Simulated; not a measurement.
# Mo: a test of stability by relaxation

Aim: for Mo, relax the cell and disturb the structure and relax it again.

Computed with an electronic-structure code (DFT PBE, scalar-relativistic, plane waves, PAW, unless a step's input says otherwise).

1 further run of the same task is left out (it didn't finish).

### 1 The starting structure

It takes space group P6/mmm (No. 191, hexagonal). The conventional cell has a = 2.736 Å, b = 2.736 Å, c = 2.555 Å, α = 90.00°, β = 90.00°, γ = 120.00°. Around Mo (site symmetry 6/mmm) lie 8 Mo at 2.56 to 2.74 Å.

Coordinates:

```cif
data_structure
_symmetry_space_group_name_H-M 'P 1'
_symmetry_Int_Tables_number 1
_cell_length_a 2.7355
_cell_length_b 2.7355
_cell_length_c 2.5552
_cell_angle_alpha 90.000
_cell_angle_beta 90.000
_cell_angle_gamma 120.000
_cell_volume 16.56
loop_
_atom_site_label
_atom_site_type_symbol
_atom_site_fract_x
_atom_site_fract_y
_atom_site_fract_z
_atom_site_occupancy
Mo1 Mo 0.00000 0.00000 0.50000 1
```

Source of the structure: the Materials Project (structure only).

### 2 A first look at the start

input.yaml

```yaml
crystal:
  lattice:
    - [2.7355103972, 0.0, 0.0]
    - [-1.3677551986, 2.3690214963, 0.0]
    - [0.0, 0.0, 2.5551807]
  atoms:
    - { symbol: Mo, position: [0.0, 0.0, 0.5] }
basis:
  ecutwfc: 420
kpoints:
  mp_grid: { grid: [6, 6, 8] }
hamiltonian:
  xc: pbe
scf:
  occupations: { method: gaussian, width: 0.1 }
output:
  forces: true
  stress: true
  eigenvalues: true
```

On the command line:

```
$ dft run input.yaml --threads 1 --pin off --max-ram 2560MiB --backend cpu --events-out ev --progress --plain --runs-dir out
```

What it wrote, cut to the lines that bear on the results:

```text
[...]
SCF converged after 6 iterations
Free energy (F): -4955.121448 eV
[...]
E sigma→0 (E₀):  -4955.117264 eV
Entropy (-TS):   -0.008369 eV (-8.369 meV/atom)
Fermi energy:    19.617589 eV
[...]
--- Forces (eV/Å), atoms counted from 1 ---
  atom   1  Mo    -0.00000000     0.00000000     0.00000000
[...]
--- Stress (GPa, compression-positive) ---
        5.002297       0.000000      -0.000000
        0.000000       5.002297       0.000000
       -0.000000       0.000000       2.032882
  P = ⅓ Tr σ = 4.0125 GPa (40.125 kbar)
--- Band table (eV; the first three rows and the last of 35) ---
  k-point 0: bands = ["-41.4371", "-14.7162", "-14.7162", "-14.6493", "12.8425", "15.2845", "18.7001", "18.7001", "23.7095", "23.7095", "32.5320"]
[...]
```

Run time: 0.76 s. Hardware: 1 thread of Intel Xeon Platinum 8488C (Sapphire Rapids), shared host; peak memory 0.3 GiB.

Read-out: pressure 4.0 GPa, largest force 0.00 eV/Å, gap on this mesh none (metal). The gap decides the next run's mesh: 18×18×16 points.

### 3 The relaxation

input.yaml: that of step 2 with these lines changed.

```diff
@@ -10,3 +10,3 @@
 kpoints:
-  mp_grid: { grid: [6, 6, 8] }
+  mp_grid: { grid: [18, 18, 16] }
 hamiltonian:
@@ -19 +19,10 @@
   eigenvalues: true
+  write_density: true
+  write_potential: true
+  elf: true
+  volumetric_format: npy
+relax:
+  adjacent_minimum: "off"
+  f_tol: 0.005
+  max_steps: 80
+  cell: { stress_tol: 0.05 }
```

On the command line:

```
$ dft run input.yaml --threads 1 --pin off --max-ram 2560MiB --backend cpu --events-out ev --progress --plain --runs-dir out
```

What it wrote:

```text
Warning: RAYON_NUM_THREADS=1 ignored (pool sized by the plan → 1); use --threads N
Engine: dft, x86_64-unknown-linux-gnu
Pseudopotentials: kind: paw
Pseudopotential: Mo, paw, valence charge 14, recommended cutoff 420 eV (normal), Mo.paw
Functional definition: PBE
  parameter kappa = 0.804
  parameter beta = 0.06672455060314922
  exchange = pbe_x(kappa = kappa, mu = beta*pi^2/3)
  correlation = pbe_c(beta = beta)
Crystal: 1 atoms, lattice volume = 16.559 Å³
Basis set: ecut = 420 eV, 327 PW (Γ), exchange–correlation on 40×40×36 points (8 copies of the dense FFT grid, shifted against one another)
Bands: 11, of which v1, the nominal top of the filled ones, is band 7 counted from 1 (6 counted from 0)
Symmetry: 24 space group operations
Space group: P6/mmm (ITA 191), of the structure as read, at distance tolerance 2.5e-5 Å
k-points: 333 of 5184
Non-local potential: Mo, projectors of the file, l = 0: 3, l = 1: 2, l = 2: 2, l = 3: 1
PAW form: soft (Blöchl's): semilocal exchange-correlation on the pseudo side does not see the compensation charge
PAW one-centre angular grid: Mo, 590 points (default); XC on 64 Gauss nodes
Initial density: superposition of atomic densities (neutral atoms: chi_scale 0, normalization atom), corrected by the library's trained network
Initial wavefunctions: pseudopotential atomic-orbital guess
Functional: x = pbe(κ = 0.804, μ = 0.2195149727645171), c = pbe(β = 0.06672455060314922)
SCF iter   1: F=—  HF=-4955.136908 eV  |F-HF|=—  |Δ(HF+E_count)|=         —  Δρ=5.76e-3  dr2=3.16e-3  ethr=1.77e-3  ⟨swp⟩=5.0  Hψ=21337  notcnv=0
preconditioner: auto → none  [metal: Δε(μ)=0.011 eV  Ē_g=7.655 eV  σ=0.100 eV  W_gap=0.06  n_scr=8 (ndim 8)  ℏωp=22.4 eV  f_vac=0.000  D(μ)=1.05/eV (n_scr^D=8)  sad-step TF]
SCF iter   2: F=—  HF=-4955.135834 eV  |F-HF|=—  |Δ(HF+E_count)|=   1.07e-3  Δρ=2.62e-3  dr2=6.80e-4  ethr=2.26e-5  ⟨swp⟩=1.9  Hψ=7198  notcnv=0
SCF iter   3: F=—  HF=-4955.135637 eV  |F-HF|=—  |Δ(HF+E_count)|=   1.98e-4  Δρ=2.50e-4  dr2=5.76e-6  ethr=4.85e-6  ⟨swp⟩=2.5  Hψ=5958  notcnv=0
SCF iter   4: F=—  HF=-4955.135641 eV  |F-HF|=—  |Δ(HF+E_count)|=   4.52e-6  Δρ=9.98e-5  dr2=1.48e-6  ethr=4.12e-8  ⟨swp⟩=2.0  Hψ=6015  notcnv=0
iter 5 did not close the SCF: its close was put off for the readings that it lacked (scf_convergence_deferred on its scf_iter line)
SCF iter   5: F=-4955.135641 eV  HF=-4955.135641 eV  |F-HF|=1.26e-8  |Δ(HF+E_count)|=   3.65e-7  Δρ=1.99e-5  dr2=2.41e-8  ethr=1.06e-8  ⟨swp⟩=2.8  Hψ=5636  notcnv=0
SCF iter   6: F=-4955.135641 eV  HF=-4955.135641 eV  |F-HF|=2.09e-11  |Δ(HF+E_count)|=   1.82e-8  Δρ=2.12e-6  dr2=2.08e-10  ethr=1.72e-10  ⟨swp⟩=4.9  Hψ=18678  notcnv=0
SCF 1 converged in 6 iterations: F = -4955.135641 eV  dr2 = 2.08e-10
relax step   1: F+E_penalty+E_count = -4955.13564067 eV  Δ(F+E_penalty+E_count) = +0.000e0 eV  max|allowed force component| = 0.000e0 eV/Å  Δτ_max = 0.0000 Å  P = +3.148 GPa  Ω = 16.559 Å³  (6 SCF iters, dr2 threshold 1.00e-7 eV, accepted)
Crystal: 1 atoms, lattice volume = 17.188 Å³
Basis set: ecut = 420 eV, 333 PW (Γ), exchange–correlation on 40×40×36 points (8 copies of the dense FFT grid, shifted against one another)
Initial density: handed on by an earlier stage of this run
Initial wavefunctions: those handed on with the density
iter 1 solved again at ethr=2.38e-5 eV; its pass at ethr=3.10e-3 eV (dr2=3.33e-3 eV) is discarded
SCF iter   1: F=—  HF=-4955.137884 eV  |F-HF|=—  |Δ(HF+E_count)|=         —  Δρ=4.73e-3  dr2=3.31e-3  ethr=2.38e-5  ⟨swp⟩=1.4  Hψ=27469  notcnv=0
preconditioner: auto → none  [metal: Δε(μ)=0.017 eV  Ē_g=7.362 eV  σ=0.100 eV  W_gap=0.10  n_scr=8 (ndim 8)  ℏωp=21.9 eV  f_vac=0.000  D(μ)=1.23/eV (n_scr^D=20)]
SCF iter   2: F=—  HF=-4955.137074 eV  |F-HF|=—  |Δ(HF+E_count)|=   8.10e-4  Δρ=1.70e-3  dr2=1.59e-4  ethr=2.36e-5  ⟨swp⟩=2.1  Hψ=5513  notcnv=0
SCF iter   3: F=—  HF=-4955.137113 eV  |F-HF|=—  |Δ(HF+E_count)|=   3.92e-5  Δρ=6.53e-4  dr2=2.29e-5  ethr=1.13e-6  ⟨swp⟩=1.0  Hψ=3663  notcnv=0
SCF iter   4: F=—  HF=-4955.137126 eV  |F-HF|=—  |Δ(HF+E_count)|=   1.29e-5  Δρ=6.81e-5  dr2=6.04e-7  ethr=1.64e-7  ⟨swp⟩=1.8  Hψ=4787  notcnv=0
SCF iter   5: F=-4955.137126 eV  HF=-4955.137126 eV  |F-HF|=4.83e-9  |Δ(HF+E_count)|=   1.60e-7  Δρ=1.64e-5  dr2=1.46e-8  ethr=7.14e-10  ⟨swp⟩=8.7  Hψ=24871  notcnv=0
SCF 2 converged in 5 iterations: F = -4955.137126 eV  dr2 = 1.46e-8
relax step   2: F+E_penalty+E_count = -4955.13712618 eV  Δ(F+E_penalty+E_count) = -1.486e-3 eV  max|allowed force component| = 0.000e0 eV/Å  Δτ_max = 0.0000 Å  P = -4.642 GPa  Ω = 17.188 Å³  energy of the carried Pulay correction = -1.464e-4 eV  (5 SCF iters, dr2 threshold 1.00e-7 eV, accepted)
Crystal: 1 atoms, lattice volume = 16.870 Å³
iter 1 solved again at ethr=2.05e-6 eV; its pass at ethr=3.10e-3 eV (dr2=2.87e-4 eV) is discarded
SCF iter   1: F=—  HF=-4955.142544 eV  |F-HF|=—  |Δ(HF+E_count)|=         —  Δρ=1.48e-3  dr2=2.94e-4  ethr=2.05e-6  ⟨swp⟩=1.8  Hψ=26425  notcnv=0
preconditioner: auto → none  [metal: Δε(μ)=0.000 eV  Ē_g=7.511 eV  σ=0.100 eV  W_gap=0.00  n_scr=8 (ndim 8)  ℏωp=22.1 eV  f_vac=0.000  D(μ)=1.14/eV (n_scr^D=8)]
SCF iter   2: F=—  HF=-4955.142490 eV  |F-HF|=—  |Δ(HF+E_count)|=   5.45e-5  Δρ=5.71e-4  dr2=1.87e-5  ethr=2.05e-6  ⟨swp⟩=1.7  Hψ=4674  notcnv=0
SCF iter   3: F=—  HF=-4955.142499 eV  |F-HF|=—  |Δ(HF+E_count)|=   9.16e-6  Δρ=2.02e-4  dr2=2.25e-6  ethr=1.33e-7  ⟨swp⟩=1.0  Hψ=3663  notcnv=0
SCF iter   4: F=-4955.142500 eV  HF=-4955.142500 eV  |F-HF|=3.18e-8  |Δ(HF+E_count)|=   1.44e-6  Δρ=1.92e-5  dr2=4.76e-8  ethr=7.14e-10  ⟨swp⟩=5.6  Hψ=20504  notcnv=0
SCF 3 converged in 4 iterations: F = -4955.142500 eV  dr2 = 4.76e-8
relax step   3: F+E_penalty+E_count = -4955.14250025 eV  Δ(F+E_penalty+E_count) = -5.374e-3 eV  max|allowed force component| = 0.000e0 eV/Å  Δτ_max = 0.0000 Å  P = -0.984 GPa  Ω = 16.870 Å³  energy of the carried Pulay correction = -7.014e-5 eV  (4 SCF iters, dr2 threshold 1.00e-7 eV, accepted)
Crystal: 1 atoms, lattice volume = 16.831 Å³
iter 1 solved again at ethr=1.41e-7 eV; its pass at ethr=3.10e-3 eV (dr2=1.98e-5 eV) is discarded
SCF iter   1: F=—  HF=-4955.142959 eV  |F-HF|=—  |Δ(HF+E_count)|=         —  Δρ=5.46e-4  dr2=4.25e-5  ethr=1.41e-7  ⟨swp⟩=2.7  Hψ=26273  notcnv=0
eigensolver tolerance schedule calibrated: the retry pair's looser diagonalisation under-reported the residual by θ = 0.53 (0.12/decade); ethr = c·dr2/N_el runs at the constant in force after the calibration composes with the one it found (an armed cap, an earlier calibration), c = 6.6e-2
preconditioner: auto → none  [metal: Δε(μ)=0.001 eV  Ē_g=7.528 eV  σ=0.100 eV  W_gap=0.00  n_scr=8 (ndim 8)  ℏωp=22.2 eV  f_vac=0.000  D(μ)=1.16/eV (n_scr^D=8)]
SCF iter   2: F=—  HF=-4955.142947 eV  |F-HF|=—  |Δ(HF+E_count)|=   1.22e-5  Δρ=1.81e-4  dr2=1.61e-6  ethr=1.41e-7  ⟨swp⟩=2.7  Hψ=5719  notcnv=0
SCF iter   3: F=—  HF=-4955.142947 eV  |F-HF|=—  |Δ(HF+E_count)|=   1.07e-7  Δρ=6.58e-5  dr2=1.75e-7  ethr=4.71e-10  ⟨swp⟩=8.2  Hψ=23669  notcnv=0
SCF iter   4: F=-4955.142947 eV  HF=-4955.142947 eV  |F-HF|=1.77e-9  |Δ(HF+E_count)|=   2.17e-8  Δρ=6.01e-6  dr2=3.32e-9  ethr=4.71e-10  ⟨swp⟩=7.0  Hψ=17487  notcnv=0
SCF 4 converged in 4 iterations: F = -4955.142947 eV  dr2 = 3.32e-9
relax step   4: F+E_penalty+E_count = -4955.14294694 eV  Δ(F+E_penalty+E_count) = -4.467e-4 eV  max|allowed force component| = 0.000e0 eV/Å  Δτ_max = 0.0000 Å  P = -0.525 GPa  Ω = 16.831 Å³  energy of the carried Pulay correction = -5.850e-5 eV  (4 SCF iters, dr2 threshold 1.00e-7 eV, accepted)
Crystal: 1 atoms, lattice volume = 16.782 Å³
iter 1 solved again at ethr=2.66e-7 eV; its pass at ethr=3.10e-3 eV (dr2=3.72e-5 eV) is discarded
SCF iter   1: F=—  HF=-4955.143175 eV  |F-HF|=—  |Δ(HF+E_count)|=         —  Δρ=7.48e-4  dr2=8.03e-5  ethr=2.66e-7  ⟨swp⟩=2.6  Hψ=26414  notcnv=0
eigensolver tolerance schedule calibrated: the retry pair's looser diagonalisation under-reported the residual by θ = 0.54 (0.13/decade); ethr = c·dr2/N_el runs at the constant in force after the calibration composes with the one it found (an armed cap, an earlier calibration), c = 5.7e-2
preconditioner: auto → none  [metal: Δε(μ)=0.012 eV  Ē_g=7.554 eV  σ=0.100 eV  W_gap=0.06  n_scr=8 (ndim 8)  ℏωp=22.2 eV  f_vac=0.000  D(μ)=1.17/eV (n_scr^D=8)]
SCF iter   2: F=—  HF=-4955.143151 eV  |F-HF|=—  |Δ(HF+E_count)|=   2.47e-5  Δρ=2.44e-4  dr2=2.97e-6  ethr=2.66e-7  ⟨swp⟩=2.6  Hψ=5689  notcnv=0
SCF iter   3: F=—  HF=-4955.143150 eV  |F-HF|=—  |Δ(HF+E_count)|=   1.91e-7  Δρ=8.88e-5  dr2=3.19e-7  ethr=1.22e-8  ⟨swp⟩=1.7  Hψ=4386  notcnv=0
SCF iter   4: F=-4955.143151 eV  HF=-4955.143151 eV  |F-HF|=4.09e-9  |Δ(HF+E_count)|=   4.05e-8  Δρ=8.40e-6  dr2=7.01e-9  ethr=4.10e-10  ⟨swp⟩=7.3  Hψ=19071  notcnv=0
SCF 5 converged in 4 iterations: F = -4955.143151 eV  dr2 = 7.01e-9
relax step   5: F+E_penalty+E_count = -4955.14315050 eV  Δ(F+E_penalty+E_count) = -2.036e-4 eV  max|allowed force component| = 0.000e0 eV/Å  Δτ_max = 0.0000 Å  P = +0.059 GPa  Ω = 16.782 Å³  energy of the carried Pulay correction = -4.378e-5 eV  (4 SCF iters, dr2 threshold 1.00e-7 eV, accepted)
Crystal: 1 atoms, lattice volume = 16.787 Å³
iter 1 solved again at ethr=6.40e-10 eV; its pass at ethr=3.10e-3 eV (dr2=8.97e-8 eV) is discarded
SCF iter   1: F=—  HF=-4955.143150 eV  |F-HF|=—  |Δ(HF+E_count)|=         —  Δρ=3.24e-5  dr2=1.60e-7  ethr=6.40e-10  ⟨swp⟩=2.8  Hψ=26326  notcnv=0
preconditioner: auto → none  [metal: Δε(μ)=0.018 eV  Ē_g=7.552 eV  σ=0.100 eV  W_gap=0.10  n_scr=8 (ndim 8)  ℏωp=22.2 eV  f_vac=0.000  D(μ)=1.16/eV (n_scr^D=8)]
SCF iter   2: F=-4955.143150 eV  HF=-4955.143150 eV  |F-HF|=1.09e-9  |Δ(HF+E_count)|=   2.92e-7  Δρ=9.66e-6  dr2=5.73e-9  ethr=1.27e-10  ⟨swp⟩=5.0  Hψ=19738  notcnv=0
SCF 6 converged in 2 iterations: F = -4955.143150 eV  dr2 = 5.73e-9
relax step   6: F+E_penalty+E_count = -4955.14315026 eV  Δ(F+E_penalty+E_count) = +2.491e-7 eV  max|allowed force component| = 0.000e0 eV/Å  Δτ_max = 0.0000 Å  P = -0.000 GPa  Ω = 16.787 Å³  energy of the carried Pulay correction = -4.511e-5 eV  (2 SCF iters, dr2 threshold 1.78e-8 eV, accepted)
Initial wavefunctions: pseudopotential atomic-orbital guess (no wavefunctions were taken with the density)
iter 1 solved again at ethr=2.98e-8 eV; its pass at ethr=3.10e-3 eV (dr2=4.17e-6 eV) is discarded
SCF iter   1: F=—  HF=-4955.143184 eV  |F-HF|=—  |Δ(HF+E_count)|=         —  Δρ=1.56e-4  dr2=1.34e-7  ethr=2.98e-8  ⟨swp⟩=3.2  Hψ=32022  notcnv=0
SCF iter   2: F=—  HF=-4955.143192 eV  |F-HF|=—  |Δ(HF+E_count)|=   7.13e-6  Δρ=7.75e-5  dr2=2.92e-8  ethr=9.55e-10  ⟨swp⟩=1.0  Hψ=3674  notcnv=0
SCF iter   3: F=—  HF=-4955.143194 eV  |F-HF|=—  |Δ(HF+E_count)|=   1.94e-6  Δρ=5.66e-6  dr2=7.95e-10  ethr=2.09e-10  ⟨swp⟩=1.9  Hψ=4472  notcnv=0
SCF iter   4: F=—  HF=-4955.143194 eV  |F-HF|=—  |Δ(HF+E_count)|=   8.94e-9  Δρ=8.38e-7  dr2=1.87e-11  ethr=5.68e-12  ⟨swp⟩=2.6  Hψ=5817  notcnv=0
SCF iter   5: F=-4955.143194 eV  HF=-4955.143194 eV  |F-HF|=1.82e-12  |Δ(HF+E_count)|=  1.24e-10  Δρ=1.26e-7  dr2=2.51e-12  ethr=1.00e-12  ⟨swp⟩=5.0  Hψ=13117  notcnv=0
SCF 7 converged in 5 iterations: F = -4955.143194 eV  dr2 = 2.51e-12
relax step   7: F+E_penalty+E_count = -4955.14319356 eV  Δ(F+E_penalty+E_count) = -4.330e-5 eV  max|allowed force component| = 0.000e0 eV/Å  Δτ_max = 0.0000 Å  P = -0.002 GPa  Ω = 16.787 Å³  stress off target by 1.89e-3 GPa  SCF on the basis re-selected at this cell (its energy is not comparable with the rows above)  (5 SCF iters)
basis re-selected at this cell: Δ(F+E_penalty+E_count) = -4.330e-5 eV, ΔP = -0.001 GPa vs the last step (what re-selecting the basis moved, of the pressure what is left beyond the Pulay correction that the steps carried, after the strain that the cell walked since its last selection, with what the two solves' SCF thresholds leave and, on support functions, any second-order correction that the steps lacked; it is no measure of the basis error at this ecutwfc). This SCF's stress stands 1.89e-3 GPa from its target on what of the cell is left free (relax.cell.stress_tol is 5.00e-2 GPa) and its largest allowed force component is 0.00e0 eV/Å (relax.f_tol is 5.00e-3 eV/Å): within both
SCF converged after 5 iterations
Free energy (F): -4955.143194 eV
Harris-Foulkes:  -4955.143194 eV  (|F-HF|=1.82e-12)
Internal energy: -4955.137374 eV  (E = F + TS)
E sigma→0 (E₀):  -4955.140284 eV
Entropy (-TS):   -0.005820 eV (-5.820 meV/atom)
Fermi energy:    19.242102 eV
--- Per-component energies (eV) ---
  E_band       = -76.278121
  E_kinetic    = 441.510401
  E_local      = -870.492672  (includes V_loc(G=0)·N_el)
  E_nonlocal   = 144.435458
  E_hartree    = 290.683109
  E_xc         = -183.006240
  E_vxc        = -228.371264  (∫ρ·V_xc dr)
  E_paw        = -3201.817029  (= ΣΔE_a)
  E_vpaw       = -144.726354  (= ΣTr[D̂ρ^β])
  E_aug_tail   = 0.000041  (compensation charges beyond the density's cutoff)
  E_ewald      = -1576.450441
  E_smearing   = -0.005820  (= −TS)
  E_closure    = -0.000000  (closes the sum)
  Σ components = -4955.143194   (vs F -4955.143194, Δ=0.00e0)
--- Forces (eV/Å), atoms counted from 1 ---
  atom   1  Mo    -0.00000000     0.00000000     0.00000000
  max |Σ_I F_I| component: 1.31e-31 eV/Å
--- Stress (GPa, compression-positive) ---
       -0.001886       0.000000      -0.000000
        0.000000      -0.001886       0.000000
       -0.000000       0.000000      -0.001301
  P = ⅓ Tr σ = -0.0017 GPa (-0.017 kbar)
--- Band table (eV; the first three rows and the last of 333) ---
  k-point 0: bands = ["-41.7556", "-15.0995", "-15.0995", "-14.9024", "12.5742", "14.9775", "18.3783", "18.3783", "23.3977", "23.3977", "32.0425"]
  k-point 1: bands = ["-41.7457", "-15.0928", "-15.0928", "-14.9796", "12.6965", "15.1402", "18.4092", "18.4092", "23.2125", "23.2125", "32.1210"]
  k-point 2: bands = ["-41.7172", "-15.1960", "-15.0735", "-15.0735", "13.0297", "15.6305", "18.4981", "18.4981", "22.7186", "22.7186", "32.3544"]
  k-point 332: bands = ["-41.2793", "-16.4937", "-15.7234", "-15.7234", "15.4833", "15.4833", "19.2752", "19.2752", "24.5365", "30.0813", "33.7478"]
--- Relaxed structure (6 steps of the walk, 6 accepted, 1 SCFs on fresh bases) ---
  F+E_penalty+E_count = -4955.14319356 eV   max|allowed force component| = 0.000e0 eV/Å   (the final SCF, on the basis selected at the relaxed cell)
  cell:  # Å, volume = 16.7871 Å³
    - [2.7701999795310903, 2.4803736264685334e-33, -8.267912088228444e-34]
    - [-1.3850999897655452, 2.399063555837056, 5.421574368801812e-20]
    - [-7.722876659041358e-34, 5.847605102966463e-20, 2.5259381491271635]
  atoms:
    - { symbol: Mo, position: [-7.52316384526264e-37, -3.009265538105056e-36, 0.49999999999999994] }
```

It took 29 s on 1 thread of Intel Xeon Platinum 8488C (Sapphire Rapids), shared host; peak memory 0.4 GiB.

Step by step:

| step | energy from step 1 (eV/cell) | largest force component (eV/Å) | pressure (GPa) | volume (Å³) |
| --- | --- | --- | --- | --- |
| 1 | 0.0000 | 0.0000 | 3.15 | 16.56 |
| 2 | -0.0015 | 0.0000 | -4.64 | 17.19 |
| 3 | -0.0069 | 0.0000 | -0.98 | 16.87 |
| 4 | -0.0073 | 0.0000 | -0.53 | 16.83 |
| 5 | -0.0075 | 0.0000 | 0.06 | 16.78 |
| 6 | -0.0075 | 0.0000 | 0.00 | 16.79 |
| 7 | -0.0076 | 0.0000 | 0.00 | 16.79 |

Step 1 is the start. Step 7 repeats the geometry before it on a plane-wave basis chosen anew for that cell, so its energy need not be comparable with the rows above.

|  | before | after | change |
| --- | --- | --- | --- |
| a (Å) | 2.736 | 2.770 | +1.3 % |
| b (Å) | 2.736 | 2.770 | +1.3 % |
| c (Å) | 2.555 | 2.526 | -1.1 % |
| volume (Å³/atom) | 16.56 | 16.79 | +1.4 % |
| shortest distance (Å) | 2.555 | 2.526 | -1.1 % |
| space group (0.01 Å) | P6/mmm | P6/mmm | same |

Forces and stress were held to the start's 24 operations: a distortion of lower symmetry was not tested.

Density in a lattice plane of the grid's cell (edges 2.77 and 2.53 Å, at 1.000 of the third edge), which holds Mo.

Values in e/Å³, 10 rows by 12 columns:
```
0.88 0.76 0.53 0.35 0.25 0.20 0.19 0.20 0.25 0.35 0.53 0.76
2.43 2.00 1.21 0.60 0.34 0.24 0.22 0.24 0.34 0.60 1.21 2.00
5.13 4.40 2.79 1.29 0.54 0.32 0.27 0.32 0.54 1.29 2.79 4.40
6.51 6.16 4.58 2.33 0.88 0.42 0.32 0.42 0.88 2.33 4.58 6.16
6.43 6.48 5.27 2.83 1.06 0.46 0.35 0.46 1.06 2.83 5.27 6.48
6.51 6.16 4.58 2.33 0.88 0.42 0.32 0.42 0.88 2.33 4.58 6.16
5.13 4.40 2.79 1.29 0.54 0.32 0.27 0.32 0.54 1.29 2.79 4.40
2.43 2.00 1.21 0.60 0.34 0.24 0.22 0.24 0.34 0.60 1.21 2.00
0.88 0.76 0.53 0.35 0.25 0.20 0.19 0.20 0.25 0.35 0.53 0.76
0.54 0.49 0.39 0.29 0.23 0.19 0.18 0.19 0.23 0.29 0.39 0.49
```
Columns run along the first of these edges and rows up along the second, over one cell in 12 and 10 even steps from the bottom left corner. Atoms in the plane (fractional): Mo at (0.00, 0.50).

ELF in the same plane.

Ten even steps from ' ' (0.18) to '@' (0.76):
```
::::::::..........::::------::::..........::::::
====--::....    ....::::--::::....    ....::--==
##**++==::..        ..::::::..        ..::==++**
@@@@%%**++--..        ..::..        ..--++**%%@@
@@@@@@%%##++--..      ..::..      ..--++##%%@@@@
@@@@@@@@%%##++--..  ....::....  ..--++##%%@@@@@@
**##%%@@@@%%##++::......::......::++##%%@@@@%%##
--==**%%@@@@%%**--::....::....::--**%%@@@@%%**==
::--++%%@@@@%%**==::....::....::==**%%@@@@%%++--
--==**%%@@@@%%**--::....::....::--**%%@@@@%%**==
**##%%@@@@%%##++::......::......::++##%%@@@@%%##
@@@@@@@@%%##++--..  ....::....  ..--++##%%@@@@@@
@@@@@@%%##++--..      ..::..      ..--++##%%@@@@
@@@@%%**++--..        ..::..        ..--++**%%@@
##**++==::..        ..::::::..        ..::==++**
====--::....    ....::::--::::....    ....::--==
::::::::..........::::------::::..........::::::
::::::::::::::::::::----------::::::::::::::::::
```
Columns run along the first of these edges and rows up along the second, over one cell in 24 and 18 even steps from the bottom left corner. Atoms in the plane (fractional): Mo at (0.00, 0.50).

Both are smooth fields of the valence electrons: close to the nuclei they are not physical.

(Continued in part 2 of 3.)
